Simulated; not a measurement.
# Co4Ge: a closer look at a trial structure

This session takes a relaxed cell of Co4Ge and sets out to see whether it has a gap, which orbitals make up the states near it and how charge is shared.

Computed with an electronic-structure code (DFT PBE, scalar-relativistic, plane waves, PAW, unless a step's input says otherwise).

1 further run of the same task is left out (it didn't finish).

## Step 1: The system as given

It takes space group R-3m (No. 166, trigonal). The conventional cell has a = 2.622 Å, b = 2.622 Å, c = 29.703 Å, α = 90.00°, β = 90.00°, γ = 120.00°. Co (site symmetry 3m) is surrounded by 9 Co at 2.46 to 2.62 Å and 3 Ge at 2.52 Å. Co (site symmetry 3m) has 12 Co at 2.46 to 2.62 Å as nearest neighbours. Ge (site symmetry -3m) is surrounded by 6 Co at 2.52 Å and 6 Ge at 2.62 Å.

As a file:

```
CELL_PARAMETERS angstrom
1.31118 0.75701 9.90105
-1.31118 0.75701 9.90105
0.00000 -1.51402 9.90105
ATOMIC_POSITIONS crystal
Co 0.40134 0.40134 0.40134
Co 0.79982 0.79982 0.79982
Co 0.20018 0.20018 0.20018
Co 0.59866 0.59866 0.59866
Ge 0.00000 0.00000 0.00000
```

At a tolerance of 0.05 Å it has space group R-3m (No. 166); it has 11.79 Å³/atom, an uncorrected energy of +0.14 eV/atom over the elements.

## Step 2: Bands, states and charges

input.yaml

```yaml
crystal:
  lattice:
    - [1.3111765096, 0.7570081107, 9.9010478099]
    - [-1.3111765096, 0.7570081107, 9.9010478099]
    - [0.0, -1.5140162215, 9.9010478099]
  atoms:
    - { symbol: Co, position: [0.4013369097, 0.4013369097, 0.4013369097], spin: 1.53 }
    - { symbol: Co, position: [0.7998207838, 0.7998207838, 0.7998207838], spin: 1.98 }
    - { symbol: Co, position: [0.2001792162, 0.2001792162, 0.2001792162], spin: 1.98 }
    - { symbol: Co, position: [0.5986630903, 0.5986630903, 0.5986630903], spin: 1.53 }
    - { symbol: Ge, position: [0.0, 0.0, 0.0] }
basis:
  ecutwfc: 420
kpoints:
  mp_grid: { grid: [18, 18, 18] }
  band_path:
    path:
      - [[0.0, 0.0, 0.0], [0.5, 0.5, 0.5], [0.82943618, 0.17056382, 0.5]]
      - [[0.5, -0.17056382, 0.17056382], [0.5, 0.0, 0.0], [0.0, 0.0, 0.0], [0.33528191, -0.33528191, 0.0]]
      - [[0.66471809, 0.0, 0.33528191], [0.5, 0.0, 0.5], [0.0, 0.0, 0.0]]
    npoints: 14
hamiltonian:
  xc: pbe
scf:
  occupations: { method: gaussian, width: 0.1 }
  n_extra_bands: 12
output:
  forces: true
  stress: true
  eigenvalues: true
  populations: true
  dos: { projected: true, de: 0.02, nscf_kmesh: { grid: [22, 22, 22] } }
  bader: true
  write_density: true
  write_potential: true
  elf: true
  volumetric_format: npy
magnetization:
  spin_polarized: true
checkpoint:
  read: start.run
  write: ck
  compress: false
  write_wavefunctions: false
  write_every: 100000
```

Started as:

```sh
$ dft run input.yaml --threads 4 --pin off --max-ram 8192MiB --backend cpu --events-out ev --progress --plain --runs-dir out
```

Standard output:

```text
Warning: the band count 53 (scf.n_extra_bands) hosts the net moment |M| = 7.0200 μB (N_el = 82) but caps the reachable moment at 2·n_bands − N_el = 24.0000 μB, below the 54 bands that the automatic rule leaves for it — a moment growing past the seed, or the majority channel's smearing tail, pins there with fewer empty majority states than that count leaves; raise or omit scf.n_extra_bands unless the cap is intended
Warning: checkpoint.read: spin seed differs: saved 5e9400c17269…, current dc56c6c662ea…; the loaded state replaces the seed-built initial guess (but the starting_ns of a DFT+U solve that opens without the state's occupation matrices), so the run may converge into the producing seed's basin, or, where the symmetry group that follows from this deck's starting moments and starting_ns does not hold the saved magnetisation, lose that magnetisation at its first build. Where atoms have moved since the state was saved, this difference can also decide whether moments are moved with them. A self-consistent run of this deck without the state starts from its starting moments and, under a DFT+U term, its starting_ns
Warning: checkpoint.read: basis.fft_grid_basis: the saved state records [[1, 0, -1], [0, 1, -1], [0, 0, 1]]; without it this run's FFT boxes would lie on [[1, -1, 0], [0, 1, 0], [0, -1, 1]]; this run lays them on the saved basis, on which the saved density and orbitals are stored
Warning: RAYON_NUM_THREADS=4 ignored (pool sized by the plan → 4); use --threads N
scf.n_extra_bands = 12 over 41 filled bands (N_el = 82.0): the run solves 53 bands
Engine: dft, x86_64-unknown-linux-gnu
Pseudopotentials: kind: paw
Pseudopotential: Co, paw, valence charge 17, recommended cutoff 420 eV (normal), Co.paw
Pseudopotential: Ge, paw, valence charge 14, recommended cutoff 420 eV (normal), Ge.paw
Functional definition: PBE
  parameter kappa = 0.804
  parameter beta = 0.06672455060314922
  exchange = pbe_x(kappa = kappa, mu = beta*pi^2/3)
  correlation = pbe_c(beta = beta)
Crystal: 5 atoms, lattice volume = 58.965 Å³
Basis set: ecut = 420 eV, 1179 PW (Γ), FFT grids on a1−a3, a2−a3, a3, exchange–correlation on 36×36×144 points (8 copies of the dense FFT grid, shifted against one another)
Bands: 53, of which v1, the nominal top of the filled ones, is band 41 counted from 1 (40 counted from 0)
Symmetry: 12 space group operations
Space group: R-3m (ITA 166), of the structure as read, at distance tolerance 3.9e-5 Å
Magnetic group: BNS 166.97 (UNI 1327), of the structure as read, at distance tolerance 3.9e-5 Å
k-points: 580 of 5832
Non-local potential: Co, projectors of the file, l = 0: 3, l = 1: 2, l = 2: 3, l = 3: 1
Non-local potential: Ge, projectors of the file, l = 0: 2, l = 1: 2, l = 2: 3, l = 3: 1
PAW form: soft (Blöchl's): semilocal exchange-correlation on the pseudo side does not see the compensation charge
PAW one-centre angular grid: Co, 590 points (default); XC on 64 Gauss nodes
PAW one-centre angular grid: Ge, 590 points (default); XC on 64 Gauss nodes
Initial density: read from a saved state, or passed on in memory by an earlier SCF of this step, an earlier step, the calling program or the single point that the run made first
Stability of the state it starts from, as read at its close in the collinear treatment: not read negative (Ritz values of 1 − χ₀K, real part plus size of imaginary part, from 0.41 to 0.82, by its mixing steps under the symmetry group of the SCF that read it); its run was given moments
Starting moments: Σ|m| = 7.02 μB on 4 of 5 sites; this step starts from the density that it was given
Initial wavefunctions: pseudopotential atomic-orbital guess
Functional: x = pbe(κ = 0.804, μ = 0.2195149727645171), c = pbe(β = 0.06672455060314922)
iter 1 solved again at ethr=4.76e-8 eV; its pass at ethr=3.10e-3 eV (dr2=3.91e-5 eV) is discarded
SCF iter   1: F=—  HF=-24798.890973 eV  |F-HF|=—  |Δ(HF+E_count)|=         —  Δρ=4.95e-7 (↑4.95e-7 ↓4.32e-7)  dr2=7.40e-10  dr2_m=2.32e-11  M=6.075 μB ∫|m|=6.754 μB  β_m=0.30  ethr=4.76e-8  ⟨swp⟩=3.5  Hψ=375750  notcnv=0
eigensolver tolerance schedule: the retry pair's looser diagonalisation over-reported the residual by 52827.22 of it (diagonalisation noise at 4.32 of the residual, at the tolerance the schedule requests for it); recorded, not acted on — ethr = c·dr2/N_el stays at c = 1.0e-1
preconditioner: auto → Kerker (q_TF=auto, 2.882 Å⁻¹)  [metal: Δε(μ)=0.001 eV  Ē_g=12.419 eV  σ=0.100 eV  W_gap=0.00  n_scr=20 (ndim 8)  ℏωp=34.2 eV  f_vac=0.000  D(μ)=5.53/eV (n_scr^D=72)]
spin=Collinear: Kerker preconditioning applied to the charge; magnetization (m = ρ↑ − ρ↓) channel mixes plain (no charge-response kernel on spin).
SCF iter   2: F=-24798.890973 eV  HF=-24798.890973 eV  |F-HF|=3.46e-10  |Δ(HF+E_count)|=   1.34e-8  Δρ=4.44e-7 (↑2.33e-7 ↓4.44e-7)  dr2=3.62e-10  dr2_m=9.53e-12  M=6.075 μB ∫|m|=6.754 μB  ethr=1.00e-12  ⟨swp⟩=10.1  Hψ=384764  notcnv=0
SCF 1 converged in 2 iterations: F = -24798.890973 eV  dr2 = 3.62e-10
NSCF: frozen V_eff on 101 k-points
NSCF: frozen V_eff on 1024 k-points
SCF converged after 2 iterations
Magnetization: 6.0748 μB (44.0374 up, 37.9626 down)
Absolute magnetization: 6.7546 μB (∫|ρ↑−ρ↓|, with the PAW one-centre terms)
Spin contamination: 0.1321 ħ² per cell (⟨S²⟩ above its minimum at these occupations)
Per-site moments (μB) at R_I (Å): [(1.3896272580307654, 1.0135378268955657), (1.8040075956998851, 1.0135378268955657), (1.8040075956998842, 1.013537826895565), (1.3896272580307656, 1.013537826895565), (-0.022687385695530943, 1.041292653686727)]
Free energy (F): -24798.890973 eV
Harris-Foulkes:  -24798.890973 eV  (|F-HF|=3.46e-10)
Internal energy: -24798.863325 eV  (E = F + TS)
E sigma→0 (E₀):  -24798.877149 eV
Entropy (-TS):   -0.027648 eV (-5.530 meV/atom)
Fermi energy:    17.577378 eV
--- Per-component energies (eV) ---
  E_band       = -1082.406505
  E_kinetic    = 1924.694149
  E_local      = -13826.897064  (includes V_loc(G=0)·N_el)
  E_nonlocal   = 2240.838547
  E_hartree    = 5867.278911
  E_xc         = -711.285383
  E_vxc        = -884.976628  (∫ρ·V_xc dr)
  E_paw        = -8082.838448  (= ΣΔE_a)
  E_vpaw       = -2270.625472  (= ΣTr[D̂ρ^β])
  E_aug_tail   = 0.000635  (compensation charges beyond the density's cutoff)
  E_ewald      = -12210.654671
  E_smearing   = -0.027648  (= −TS)
  E_closure    = -0.000000  (closes the sum)
  Σ components = -24798.890973   (vs F -24798.890973, Δ=0.00e0)
--- Forces (eV/Å), atoms counted from 1 ---
  atom   1  Co     0.00000000     0.00000000    -0.00290534
  atom   2  Co     0.00000000    -0.00000000     0.00598869
  atom   3  Co     0.00000000     0.00000000    -0.00598869
  atom   4  Co     0.00000000    -0.00000000     0.00290534
  atom   5  Ge     0.00000000     0.00000000     0.00000000
  max |Σ_I F_I| component: 2.60e-18 eV/Å
--- Stress (GPa, compression-positive) ---
       -0.000562       0.000000       0.000000
        0.000000      -0.000562       0.000000
        0.000000       0.000000      -0.014569
  P = ⅓ Tr σ = -0.0052 GPa (-0.052 kbar)
--- Band table (eV; the first three rows and the last of 1160) ---
  k-point 0 ↑: bands = ["-78.6486", "-78.6237", "-78.2095", "-78.2094", "-41.9393", "-41.8414", "-41.8414", "-41.8165", "-41.8165", "-41.8048", "-41.4329", "-41.4329", "-41.4328", "-41.4328", "-41.4268", "-41.4212", "-7.4895", "-7.4895", "-7.4207", "-7.2322", "-7.2322", "3.2949", "9.3581", "9.5233", "12.3089", "12.6407", "14.0149", "14.7324", "14.7324", "14.8012", "14.8012", "15.0806", "15.0806", "15.1174", "15.1639", "15.1639", "15.2447", "15.8642", "15.8642", "15.9193", "15.9193", "16.1582", "16.3314", "16.3314", "16.6663", "16.6663", "22.5952", "25.3935", "29.9127", "29.9127", "33.4913", "33.6910", "34.3210"]
  k-point 1 ↑: bands = ["-78.6479", "-78.6234", "-78.2089", "-78.2089", "-41.9379", "-41.8473", "-41.8427", "-41.8206", "-41.8173", "-41.8031", "-41.4371", "-41.4371", "-41.4339", "-41.4339", "-41.4262", "-41.4208", "-7.4917", "-7.4817", "-7.4149", "-7.2374", "-7.2333", "3.3825", "9.4436", "9.6269", "12.3716", "12.7109", "14.0203", "14.6970", "14.7684", "14.7707", "14.8232", "14.9750", "15.0483", "15.1129", "15.1766", "15.1979", "15.2667", "15.7665", "15.8175", "15.8565", "15.9554", "16.0459", "16.3278", "16.4823", "16.6732", "16.9476", "22.7041", "25.4308", "28.8714", "29.4484", "32.9707", "33.5122", "33.9773"]
  k-point 2 ↑: bands = ["-78.6458", "-78.6223", "-78.2074", "-78.2073", "-41.9342", "-41.8624", "-41.8464", "-41.8323", "-41.8196", "-41.8002", "-41.4489", "-41.4488", "-41.4368", "-41.4368", "-41.4248", "-41.4202", "-7.4997", "-7.4591", "-7.3967", "-7.2522", "-7.2364", "3.6457", "9.7007", "9.9282", "12.5525", "12.9045", "14.0209", "14.5882", "14.6490", "14.7818", "14.8747", "14.8848", "14.9630", "15.1124", "15.2005", "15.2962", "15.3489", "15.4729", "15.7355", "15.7698", "15.9876", "16.0424", "16.3236", "16.6900", "16.8382", "17.4088", "23.0195", "25.5507", "26.7144", "28.4802", "31.8960", "33.4029", "34.0664"]
  k-point 579 ↓: bands = ["-76.5385", "-76.5375", "-76.4618", "-76.4362", "-39.9768", "-39.9483", "-39.7860", "-39.7430", "-39.7430", "-39.7417", "-39.7417", "-39.6775", "-39.6775", "-39.6625", "-39.6518", "-39.6518", "-7.4876", "-7.4876", "-7.4284", "-7.2393", "-7.2393", "3.2561", "8.8531", "10.7917", "11.2209", "13.6937", "14.8283", "16.3485", "16.3485", "16.4521", "16.4521", "16.5268", "16.6124", "16.6124", "16.6602", "16.6602", "16.7723", "17.1078", "17.5137", "17.5137", "17.7261", "17.7261", "17.9000", "17.9000", "18.4477", "18.4477", "21.8642", "28.9963", "29.2967", "29.9139", "29.9139", "34.3555", "34.3555"]
--- Löwdin populations: 5 sites ---
  site symbol       q [e]    m [muB]
     0     Co     16.7010     1.3687
     1     Co     16.7402     1.7987
     2     Co     16.7402     1.7987
     3     Co     16.7010     1.3687
     4     Ge     14.2549    -0.0450
  spilling = 0.010518 (of n_electrons = 82.000000)
--- Bader charges: 5 sites ---
  site symbol  charge [e]  shift [e]    m [muB]
     0     Co     -0.0177     0.0004     1.3363
     1     Co      0.0153     0.0000     1.7326
     2     Co      0.0153     0.0000     1.7326
     3     Co     -0.0177     0.0004     1.3363
     4     Ge      0.0048     0.0010    -0.0631
  estimated error of the sums over rays = 3.3e-4 e
```

Wall time 88 s (4 threads of Intel Xeon Platinum 8488C (Sapphire Rapids), shared host); peak memory 2.7 GiB.

start.run is the saved state of the run that this one goes on from.

Per atom:

```
atom  moment in the atom's sphere (μB)  Löwdin electrons  Bader charge (e)  Bader volume (Å³)
 Co1                              1.39             16.70             -0.02               11.4
 Co2                              1.80             16.74             +0.02               11.7
 Co3                              1.80             16.74             +0.02               11.7
 Co4                              1.39             16.70             -0.02               11.4
 Ge5                             -0.02             14.25             +0.00               12.9
```

The Löwdin counts miss 0.86 of the 82 electrons, which the atomic orbitals do not span, so they are no charges.

bands.tsv at the labelled points (eV, zero at the Fermi level; the bands nearest the Fermi level):

| point | band 44 up | band 36 dn | band 37 dn | band 38 dn | band 45 up | band 39 dn | band 40 dn | band 41 dn |
| --- | --- | --- | --- | --- | --- | --- | --- | --- |
| Γ | -1.25 | -0.94 | -0.92 | -0.64 | -0.91 | -0.06 | -0.06 | 0.15 |
| T | -0.90 | -0.92 | -0.81 | -0.47 | -0.90 | -0.06 | -0.06 | 0.15 |
| H2 | -0.42 | -0.88 | -0.13 | 0.16 | 2.69 | 0.21 | 0.62 | 0.74 |
| H0 | -0.42 | -0.88 | -0.13 | 0.16 | 2.69 | 0.21 | 0.62 | 0.74 |
| L | 0.09 | -0.49 | 0.07 | 0.15 | 1.38 | 0.74 | 0.81 | 0.86 |
| Γ | -1.25 | -0.94 | -0.92 | -0.64 | -0.91 | -0.06 | -0.06 | 0.15 |
| S0 | -0.42 | -0.87 | -0.13 | 0.16 | 2.71 | 0.21 | 0.61 | 0.79 |
| S2 | -0.42 | -0.87 | -0.13 | 0.16 | 2.71 | 0.21 | 0.61 | 0.79 |
| F | 0.26 | -0.07 | 0.40 | 0.40 | 0.35 | 0.77 | 0.81 | 0.88 |
| Γ | -1.25 | -0.94 | -0.92 | -0.64 | -0.91 | -0.06 | -0.06 | 0.15 |

States per cell in windows of 1 eV, from dos.tsv and pdos.tsv (zero at the Fermi level):

```
from  to  total  Co 4s  Co 3d  Ge 4p
  -8  -7   0.64   0.27   0.04   0.15
  -7  -6   0.84   0.40   0.08   0.25
  -6  -5   1.33   0.60   0.31   0.33
  -5  -4   3.64   0.73   2.38   0.38
  -4  -3   5.92   0.49   4.83   0.39
  -3  -2   9.28   0.28   8.40   0.28
  -2  -1   9.66   0.19   8.99   0.19
  -1   0   6.92   0.21   6.25   0.21
   0   1   6.09   0.23   5.37   0.26
   1   2   2.47   0.32   1.57   0.28
   2   3   1.51   0.34   0.51   0.26
   3   4   1.27   0.28   0.27   0.27
   4   5   1.19   0.30   0.17   0.27
   5   6   1.50   0.47   0.16   0.32
```

Below -8 eV lie 44 or so more states.

The maps below are laid out on this run's own conventional cell (a, b, c = 2.622, 2.622, 29.703 Å).

Density in a lattice plane of the grid's cell (edges 2.62 and 29.70 Å, at 0.000 of the third edge), which holds Co and Ge.

Ten even steps from '0' (0.17 e/Å³) to '9' (56.72 e/Å³):
```
000000
000000
000000
920002
000000
000000
000000
810001
000000
000000
000000
810001
000000
000000
000000
920002
000000
000000
000000
910001
```
Columns run along the first of these edges and rows up along the second, over one cell in 6 and 20 even steps from the bottom left corner. Atoms in the plane (fractional): Co at (0.00, 0.40), Co at (0.00, 0.80), Co at (0.00, 0.20), Co at (0.00, 0.60), Ge at (0.00, 0.00).

ELF in the same plane.

Ten even steps from '0' (0.08) to '9' (0.98):
```
320002
222122
320002
971217
320002
113331
333333
961216
320002
222222
320002
961216
333333
113331
320002
971217
320002
222122
320002
202320
```
Columns run along the first of these edges and rows up along the second, over one cell in 6 and 20 even steps from the bottom left corner. Atoms in the plane (fractional): Co at (0.00, 0.40), Co at (0.00, 0.80), Co at (0.00, 0.20), Co at (0.00, 0.60), Ge at (0.00, 0.00).

Both are smooth fields of the valence electrons: close to the nuclei they are not physical.

Spin density (up less down) in a lattice plane of the grid's cell (edges 2.62 and 29.70 Å, at 0.000 of the third edge), which holds Co and Ge.

Ten even steps from '0' (-0.03 e/Å³) to '9' (7.12 e/Å³):
```
000000
000000
000000
920002
000000
000000
000000
710001
000000
000000
000000
710001
000000
000000
000000
920002
000000
000000
000000
000000
```
Columns run along the first of these edges and rows up along the second, over one cell in 6 and 20 even steps from the bottom left corner. Atoms in the plane (fractional): Co at (0.00, 0.40), Co at (0.00, 0.80), Co at (0.00, 0.20), Co at (0.00, 0.60), Ge at (0.00, 0.00).

Maxima of ELF outside the ion cores: 0.51 beside Ge, off the lines to its neighbours, 1.1 Å from Ge.

[end of part 1 of 2]
